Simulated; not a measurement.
**CH3Br (triplet): one geometry, many settings at distance Br1–H2 along a hydrogen transfer = 1.321 Å**

Aim: run CH3Br (triplet) at one geometry under a spread of methods and options, and see what each costs and gives.

The runs use an electronic-structure code, Gaussian basis; the settings change from run to run.

8 further runs of the same task are left out: 2 for a mislabelled method, 5 that didn't finish, 1 set aside as unsound or not needed.

### Step 1. The system

The geometry derives from fragments relaxed apart (PBE0/def2-TZVP) and kept rigid, so it is no stationary point. A hydrogen atom is moved between rigid fragments. No spin-orbit coupling is included. The filled d shell of Br may be among the frozen orbitals whatever the setting's name suggests; the logs give the count.

5 atoms, charge 0, spin multiplicity 3.

Atoms are counted from 1 here; the program's logs count them from 0.

Bond lengths: Br1–H2 1.321 Å, C3–H4 1.079 Å, C3–H5 1.079 Å. Angles: H4–C3–H5 134.8°.

### Step 2. CCSD on UHF/cc-pVDZ

in.yaml

```yaml
crystal:
  periodic: [false, false, false]
  atoms:
    - {symbol: Br, position_ang: [-0.446702, 0.000000, 0.000000]}
    - {symbol: H, position_ang: [0.874298, 0.000000, 0.000000]}
    - {symbol: C, position_ang: [2.422298, 0.000000, 0.000000]}
    - {symbol: H, position_ang: [2.836766, 0.000000, 0.996161]}
    - {symbol: H, position_ang: [2.836766, 0.000000, -0.996161]}
basis:
  gaussian: {orbitals: cc-pVDZ, point_charges: [{charge: -1.00, position_ang: [7.467, 0.995, -0.534]}]}
magnetization: {spin_polarized: true, initial_magnetization: 2}
correlation: {method: ccsd, electrons: valence}
scf: {lower_state_search: off}
```

Run with:

```console
$ dft run in.yaml --threads 1 --pin off --events-out ev --progress --plain --max-ram 2393MiB
```

Log:

```text
Functional definition: HF
  name "HF"
  cite "Fock, Z. Phys. 61, 126 (1930) doi:10.1007/BF01340294"
  parent pbe
  exchange = exact_x
  correlation = 0
these checks for a lower state are left out or cut short: stability, starts, cluster_reference, orbital_swaps, neighbouring_geometries, increment
578 factors; integrals over basis functions are off by at most 1.4e-3 eV
mean field evaluation 1: about -71071.6014 eV, gradient 1.1e1 eV
mean field evaluation 2: about -71071.6022 eV, gradient 1.1e1 eV
mean field evaluation 4: about -71072.7476 eV, gradient 1.5e0 eV
mean field evaluation 8: about -71072.7824 eV, gradient 8.5e-4 eV
mean field -71072.78239740 eV, -2611.8765782423 hartree, gradient 2.5e-6 eV, S^2 2.023982; 0 other end points of the search recorded, 0 dependent functions left out
10 core orbitals not correlated: weight in the atoms' cores, before any rotation towards them, 1.000 or more for the frozen orbitals, at most 0.000 for the correlated occupied ones
reference -71072.78239740 eV, -2611.8765782423 hartree; 13, 11 occupied and 33, 35 virtual orbitals, 578 factors
second order -6.58838450 eV of doubles, -0.00000000 eV of singles
cycle   1  -7.23060099 eV  change   -6.4e-1 eV  update   5.3e-2
cycle   2  -7.43948772 eV  change   -2.1e-1 eV  update   1.9e-2
cycle   3  -7.46303472 eV  change   -2.4e-2 eV  update   7.7e-3
cycle   4  -7.46406837 eV  change   -1.0e-3 eV  update   3.1e-3
cycle   5  -7.46473673 eV  change   -6.7e-4 eV  update   1.1e-3
cycle   6  -7.46484523 eV  change   -1.1e-4 eV  update   3.7e-4
cycle   7  -7.46488968 eV  change   -4.4e-5 eV  update   1.5e-4
cycle   8  -7.46488833 eV  change    1.3e-6 eV  update   4.3e-5
cycle   9  -7.46487820 eV  change    1.0e-5 eV  update   1.4e-5
Total energy: -71080.24727560 eV, -2612.1509074564 hartree
Checks for a lower state left out: stability, starts, cluster_reference, orbital_swaps, neighbouring_geometries, increment
```

Run time: 1.1 s. Hardware: 1 thread of AMD EPYC 9R45, shared host.

From the report: ⟨S²⟩ of the determinant 2.024 (pure triplet: 2.00); correlation -7.4649 eV; T1 0.008; largest double amplitude 0.04.

### Step 3. CCSD on ROHF/cc-pVDZ

in.yaml

```yaml
crystal:
  periodic: [false, false, false]
  atoms:
    - {symbol: Br, position_ang: [-0.446702, 0.000000, 0.000000]}
    - {symbol: H, position_ang: [0.874298, 0.000000, 0.000000]}
    - {symbol: C, position_ang: [2.422298, 0.000000, 0.000000]}
    - {symbol: H, position_ang: [2.836766, 0.000000, 0.996161]}
    - {symbol: H, position_ang: [2.836766, 0.000000, -0.996161]}
basis:
  gaussian: {orbitals: cc-pVDZ}
magnetization: {spin_polarized: false, initial_magnetization: 2}
hamiltonian: {pseudopotentials: {relativity: scalar}}
correlation: {method: ccsd, electrons: outside_noble_gas}
```

Same command.

Log, cut to the lines that bear on the results:

```text
Functional definition: HF
  name "HF"
  cite "Fock, Z. Phys. 61, 126 (1930) doi:10.1007/BF01340294"
  parent pbe
[...]
578 factors; integrals over basis functions are off by at most 1.4e-3 eV
[...]
mean field -71743.75324419 eV, -2636.5343020614 hartree, gradient 1.4e-6 eV, S^2 2.000000; 0 other end points of the search recorded, 0 dependent functions left out
15 core orbitals not correlated: weight in the atoms' cores, before any rotation towards them, 1.000 or more for the frozen orbitals, at most 0.000 for the correlated occupied ones
reference -71743.75324419 eV, -2636.5343020614 hartree; 8, 6 occupied and 33, 35 virtual orbitals, 578 factors
second order -6.28945536 eV of doubles, -0.10786711 eV of singles
cycle   1  -7.09144133 eV  change   -6.9e-1 eV  update   5.6e-2
[...]
cycle   9  -7.32714965 eV  change    5.6e-6 eV  update   1.7e-5
Total energy: -71751.08039384 eV, -2636.8035698446 hartree
Relativity: scalar
```

Wall time 0.75 s (1 thread of AMD EPYC 9R45, shared host).

From the report: correlation -7.3271 eV; T1 0.020; largest double amplitude 0.05.

### Step 4. CCSD on ROHF/def2-SVP

in.yaml: that of step 3 with these lines changed.

```diff
@@ -9,5 +9,4 @@
 basis:
-  gaussian: {orbitals: cc-pVDZ}
+  gaussian: {orbitals: def2-SVP}
 magnetization: {spin_polarized: false, initial_magnetization: 2}
-hamiltonian: {pseudopotentials: {relativity: scalar}}
 correlation: {method: ccsd, electrons: outside_noble_gas}
```

The command is unchanged.

Log, cut to the lines that bear on the results:

```text
Functional definition: HF
  name "HF"
  cite "Fock, Z. Phys. 61, 126 (1930) doi:10.1007/BF01340294"
  parent pbe
[...]
613 factors; integrals over basis functions are off by at most 1.6e-3 eV
[...]
mean field -71063.75101443 eV, -2611.5446810399 hartree, gradient 1.7e-6 eV, S^2 2.000000; 0 other end points of the search recorded, 0 dependent functions left out
15 core orbitals not correlated: weight in the atoms' cores, before any rotation towards them, 1.000 or more for the frozen orbitals, at most 0.000 for the correlated occupied ones
reference -71063.75101443 eV, -2611.5446810399 hartree; 8, 6 occupied and 38, 40 virtual orbitals, 613 factors
second order -6.43056655 eV of doubles, -0.10911568 eV of singles
cycle   1  -7.22857575 eV  change   -6.9e-1 eV  update   5.5e-2
[...]
cycle   9  -7.45986837 eV  change    6.6e-6 eV  update   1.6e-5
Total energy: -71071.21088280 eV, -2611.8188261459 hartree
```

Wall time 0.81 s (1 thread of AMD EPYC 9R45, shared host).

From the report: correlation -7.4599 eV; T1 0.019; largest double amplitude 0.05.

### Step 5. MP2 on ROHF/6-31G*

in.yaml: that of step 4 with these lines changed.

```diff
@@ -9,4 +9,4 @@
 basis:
-  gaussian: {orbitals: def2-SVP}
+  gaussian: {orbitals: "6-31G*", point_charges: [{charge: -0.50, position_ang: [5.732, 0.569, -0.021]}]}
 magnetization: {spin_polarized: false, initial_magnetization: 2}
-correlation: {method: ccsd, electrons: outside_noble_gas}
+correlation: {method: mp2, electrons: outside_noble_gas}
```

Same command.

Log:

```text
Functional definition: HF
  name "HF"
  cite "Fock, Z. Phys. 61, 126 (1930) doi:10.1007/BF01340294"
  parent pbe
  exchange = exact_x
  correlation = 0
569 factors; integrals over basis functions are off by at most 7.5e-4 eV
mean field evaluation 1: about -71063.6004 eV, gradient 1.3e1 eV
mean field evaluation 2: about -71063.6014 eV, gradient 1.3e1 eV
mean field evaluation 4: about -71064.6264 eV, gradient 2.0e0 eV
mean field evaluation 8: about -71064.6517 eV, gradient 2.4e-4 eV
mean field -71064.65173851 eV, -2611.5777820391 hartree, gradient 3.6e-6 eV, S^2 2.000000; 0 other end points of the search recorded, 0 dependent functions left out
mean field evaluation 16: about -71064.8489 eV, gradient 7.5e-1 eV
15 core orbitals not correlated: weight in the atoms' cores, before any rotation towards them, 1.000 or more for the frozen orbitals, at most 0.000 for the correlated occupied ones
reference -71064.65173851 eV, -2611.5777820391 hartree; 8, 6 occupied and 33, 35 virtual orbitals, 569 factors
second order -5.75553457 eV of doubles, -0.10604934 eV of singles
Total energy: -71070.51332242 eV, -2611.7931912747 hartree
```

It took 0.45 s on 1 thread of AMD EPYC 9R45, shared host.

### Step 6. HF/def2-SVP

in.yaml: that of step 5 with these lines changed.

```diff
@@ -9,4 +9,5 @@
 basis:
-  gaussian: {orbitals: "6-31G*", point_charges: [{charge: -0.50, position_ang: [5.732, 0.569, -0.021]}]}
+  gaussian: {orbitals: def2-SVP}
 magnetization: {spin_polarized: false, initial_magnetization: 2}
-correlation: {method: mp2, electrons: outside_noble_gas}
+hamiltonian: {xc: hf}
+output: {forces: true, orbitals: {seedname: orbitals}}
```

Launched as before.

Log, cut to the lines that bear on the results:

```text
Functional definition: HF
  name "HF"
  cite "Fock, Z. Phys. 61, 126 (1930) doi:10.1007/BF01340294"
  parent pbe
[...]
613 factors; integrals over basis functions are off by at most 1.6e-3 eV
[...]
mean field -71063.75101443 eV, -2611.5446810399 hartree, gradient 4.4e-5 eV, S^2 2.000000; 0 other end points of the search recorded, 0 dependent functions left out
[...]
reference -71063.75101443 eV, -2611.5446810399 hartree; 23, 21 occupied and 38, 40 virtual orbitals, 613 factors
Total energy: -71063.75101443 eV, -2611.5446810399 hartree
Atom 0 at    -0.446702     0.000000     0.000000 Å, force    -5.017802     0.000000     0.000000 eV/Å
Atom 1 at     0.874298     0.000000     0.000000 Å, force     3.112103    -0.000000    -0.000000 eV/Å
Atom 2 at     2.422298     0.000000     0.000000 Å, force     1.408294     0.000000    -0.000000 eV/Å
Atom 3 at     2.836766     0.000000     0.996161 Å, force     0.248702    -0.000000    -0.089386 eV/Å
Atom 4 at     2.836766     0.000000    -0.996161 Å, force     0.248702     0.000000     0.089386 eV/Å
Dipole moment:     0.475421     0.000000     0.000000 e Å
```

Run time: 0.33 s. Hardware: 1 thread of AMD EPYC 9R45, shared host.

### Step 7. BCCD on ROHF/cc-pVDZ

in.yaml: that of step 6 with these lines changed.

```diff
@@ -9,5 +9,4 @@
 basis:
-  gaussian: {orbitals: def2-SVP}
+  gaussian: {orbitals: cc-pVDZ}
 magnetization: {spin_polarized: false, initial_magnetization: 2}
-hamiltonian: {xc: hf}
-output: {forces: true, orbitals: {seedname: orbitals}}
+correlation: {method: bccd, electrons: outside_noble_gas, diis_vectors: 2}
```

The command is unchanged.

Log, cut to the lines that bear on the results:

```text
Functional definition: HF
  name "HF"
  cite "Fock, Z. Phys. 61, 126 (1930) doi:10.1007/BF01340294"
  parent pbe
[...]
578 factors; integrals over basis functions are off by at most 1.4e-3 eV
[...]
mean field -71072.39191463 eV, -2611.8622282650 hartree, gradient 1.4e-6 eV, S^2 2.000000; 0 other end points of the search recorded, 0 dependent functions left out
15 core orbitals not correlated: weight in the atoms' cores, before any rotation towards them, 1.000 or more for the frozen orbitals, at most 0.000 for the correlated occupied ones
reference -71072.39191463 eV, -2611.8622282650 hartree; 8, 6 occupied and 33, 35 virtual orbitals, 578 factors
second order -6.29832223 eV of doubles, -0.10745172 eV of singles
cycle   1  -7.12972824 eV  change   -7.2e-1 eV  update   5.6e-2
[...]
cycle  12  -7.33723614 eV  change   -2.1e-6 eV  update   1.2e-5
Total energy: -71079.72915076 eV, -2612.1318667197 hartree
```

Wall time 0.96 s (1 thread of AMD EPYC 9R45, shared host).

From the report: correlation -7.3372 eV; largest double amplitude 0.04.

### Step 8. MRCISD+Q(relaxed)(6,6)/STO-3G

in.yaml: that of step 7 with these lines changed.

```diff
@@ -9,4 +9,4 @@
 basis:
-  gaussian: {orbitals: cc-pVDZ}
+  gaussian: {orbitals: STO-3G}
 magnetization: {spin_polarized: false, initial_magnetization: 2}
-correlation: {method: bccd, electrons: outside_noble_gas, diis_vectors: 2}
+correlation: {method: fic_mrcisd_q_relaxed, electrons: all, active_space: {window: {electrons: 6, orbitals: 6}}}
```

The command is unchanged.

Log, cut to the lines that bear on the results:

```text
Functional definition: HF
  name "HF"
  cite "Fock, Z. Phys. 61, 126 (1930) doi:10.1007/BF01340294"
  parent pbe
[...]
283 factors; integrals over basis functions are off by at most 3.5e-5 eV
[...]
mean field -70304.20706875 eV, -2583.6319558735 hartree, gradient 2.9e-6 eV, S^2 2.000000; 0 other end points of the search recorded, 0 dependent functions left out
reference -70304.20706875 eV, -2583.6319558735 hartree; 23, 21 occupied and 3, 5 virtual orbitals, 283 factors
state -70305.35760965 eV, -2583.6742374716 hartree
contracted CI cycle   1: correlation 0.00000000 eV, 0.0000000000 hartree, residual 5.38e0 eV
contracted CI cycle   2: correlation -0.58730429 eV, -0.0215830345 hartree, residual 1.21e0 eV
contracted CI cycle   3: correlation -0.61960718 eV, -0.0227701437 hartree, residual 3.93e-1 eV
contracted CI cycle   4: correlation -0.62253766 eV, -0.0228778372 hartree, residual 1.36e-1 eV
[...]
contracted CI cycle   1: correlation 0.00000000 eV, 0.0000000000 hartree, residual 6.01e0 eV
contracted CI cycle   2: correlation -0.69740300 eV, -0.0256290875 hartree, residual 1.45e0 eV
contracted CI cycle   3: correlation -0.73059379 eV, -0.0268488266 hartree, residual 3.75e-1 eV
contracted CI cycle   4: correlation -0.73288444 eV, -0.0269330065 hartree, residual 1.15e-1 eV
contracted CI cycle   5: correlation -0.73313265 eV, -0.0269421280 hartree, residual 4.12e-2 eV
contracted CI cycle   6: correlation -0.73315477 eV, -0.0269429410 hartree, residual 1.09e-2 eV
contracted CI cycle   7: correlation -0.73315663 eV, -0.0269430092 hartree, residual 3.29e-3 eV
state -70305.24746790 eV, -2583.6701898370 hartree; corrected -70305.99414685 eV, -2583.6976297824 hartree
state -70305.24746790 eV, -2583.6701898370 hartree; corrected -70305.99414685 eV, -2583.6976297824 hartree
WARN: the results are in doubt because another end's mean lies 0.110 eV lower, and its corrected mean 0.002 eV higher
Total energy: -70305.99414685 eV, -2583.6976297824 hartree
In doubt: another end's mean lies 0.110 eV lower, and its corrected mean 0.002 eV higher
```

Run time: 1.3 s. Hardware: 1 thread of AMD EPYC 9R45, shared host.

From the report: 200 determinants; active occupations 1.98, 1.98, 1.00, 1.00, 0.02, 0.02. The program marks this result as in doubt; its last lines say why.

### Step 9. CCSD on UHF/cc-pVDZ

in.yaml: that of step 8 with these lines changed.

```diff
@@ -9,4 +9,6 @@
 basis:
-  gaussian: {orbitals: STO-3G}
-magnetization: {spin_polarized: false, initial_magnetization: 2}
-correlation: {method: fic_mrcisd_q_relaxed, electrons: all, active_space: {window: {electrons: 6, orbitals: 6}}}
+  gaussian: {orbitals: cc-pVDZ}
+magnetization: {spin_polarized: true, initial_magnetization: 2}
+correlation: {method: ccsd, electrons: valence}
+scf: {lower_state_search: off}
+output: {forces: true}
```

Launched as before.

Log, cut to the lines that bear on the results:

```text
Functional definition: HF
  name "HF"
  cite "Fock, Z. Phys. 61, 126 (1930) doi:10.1007/BF01340294"
  parent pbe
[...]
578 factors; integrals over basis functions are off by at most 1.4e-3 eV
[...]
mean field -71072.59862370 eV, -2611.8698246833 hartree, gradient 1.1e-6 eV, S^2 2.024867; 0 other end points of the search recorded, 0 dependent functions left out
10 core orbitals not correlated: weight in the atoms' cores, before any rotation towards them, 1.000 or more for the frozen orbitals, at most 0.000 for the correlated occupied ones
reference -71072.59862370 eV, -2611.8698246833 hartree; 13, 11 occupied and 33, 35 virtual orbitals, 578 factors
second order -6.59185179 eV of doubles, -0.00000000 eV of singles
cycle   1  -7.23601232 eV  change   -6.4e-1 eV  update   5.3e-2
[...]
cycle  11  -7.47356472 eV  change    5.3e-8 eV  update   2.2e-6
[...]
Total energy: -71080.07218842 eV, -2612.1444731210 hartree
Atom 0 at    -0.446702     0.000000     0.000000 Å, force    -5.575788     0.000000     0.000000 eV/Å
Atom 1 at     0.874298     0.000000     0.000000 Å, force     4.515136    -0.000000    -0.000000 eV/Å
Atom 2 at     2.422298     0.000000     0.000000 Å, force     0.386279    -0.000000     0.000000 eV/Å
Atom 3 at     2.836766     0.000000     0.996161 Å, force     0.337187    -0.000000     0.491001 eV/Å
Atom 4 at     2.836766     0.000000    -0.996161 Å, force     0.337187     0.000000    -0.491001 eV/Å
Dipole moment:     0.437583     0.000000    -0.000000 e Å
Checks for a lower state left out: starts, cluster_reference, orbital_swaps, neighbouring_geometries, increment
```

Wall time 3.3 s (1 thread of AMD EPYC 9R45, shared host).

From the report: ⟨S²⟩ of the determinant 2.025 (pure triplet: 2.00); correlation -7.4736 eV; T1 0.008; largest double amplitude 0.04.

### Step 10. All runs side by side

Where basis and cores are those of an earlier UCCSDT(Q)/cc-pVDZ run (-71079.8913 eV), and the state is the same kind, the miss against it is given. † marks a result that the program doubts.

```tsv
level	correlated	functions	energy (eV)	from UCCSDT(Q) (meV)	time
CCSD on UHF/cc-pVDZ (beside a point charge)	valence	56	-71080.2473		1.1 s
CCSD on ROHF/cc-pVDZ (relativity set)	outside noble gas	56	-71751.0804		0.75 s
CCSD on ROHF/def2-SVP	outside noble gas	61	-71071.2109		0.81 s
MP2 on ROHF/6-31G* (beside a point charge)	outside noble gas	56	-71070.5133		0.45 s
HF/def2-SVP		61	-71063.7510		0.33 s
BCCD on ROHF/cc-pVDZ	outside noble gas	56	-71079.7292	162.1	0.96 s
MRCISD+Q(relaxed)(6,6)/STO-3G †	all	26	-70305.9941		1.3 s
CCSD on UHF/cc-pVDZ	valence	56	-71080.0722		3.3 s
```

### Step 11. Outcome

| quantity | value |
| --- | --- |
| runs | 8 |
| quickest | HF/def2-SVP, 0.33 s |
| slowest | CCSD on UHF/cc-pVDZ, 3.3 s |

What this shows: Total energies in different bases, with other cores or another treatment of relativity can't be set against each other. CCSD on UHF/cc-pVDZ took 10 times as long as HF/def2-SVP; the jobs differ in more than the method.
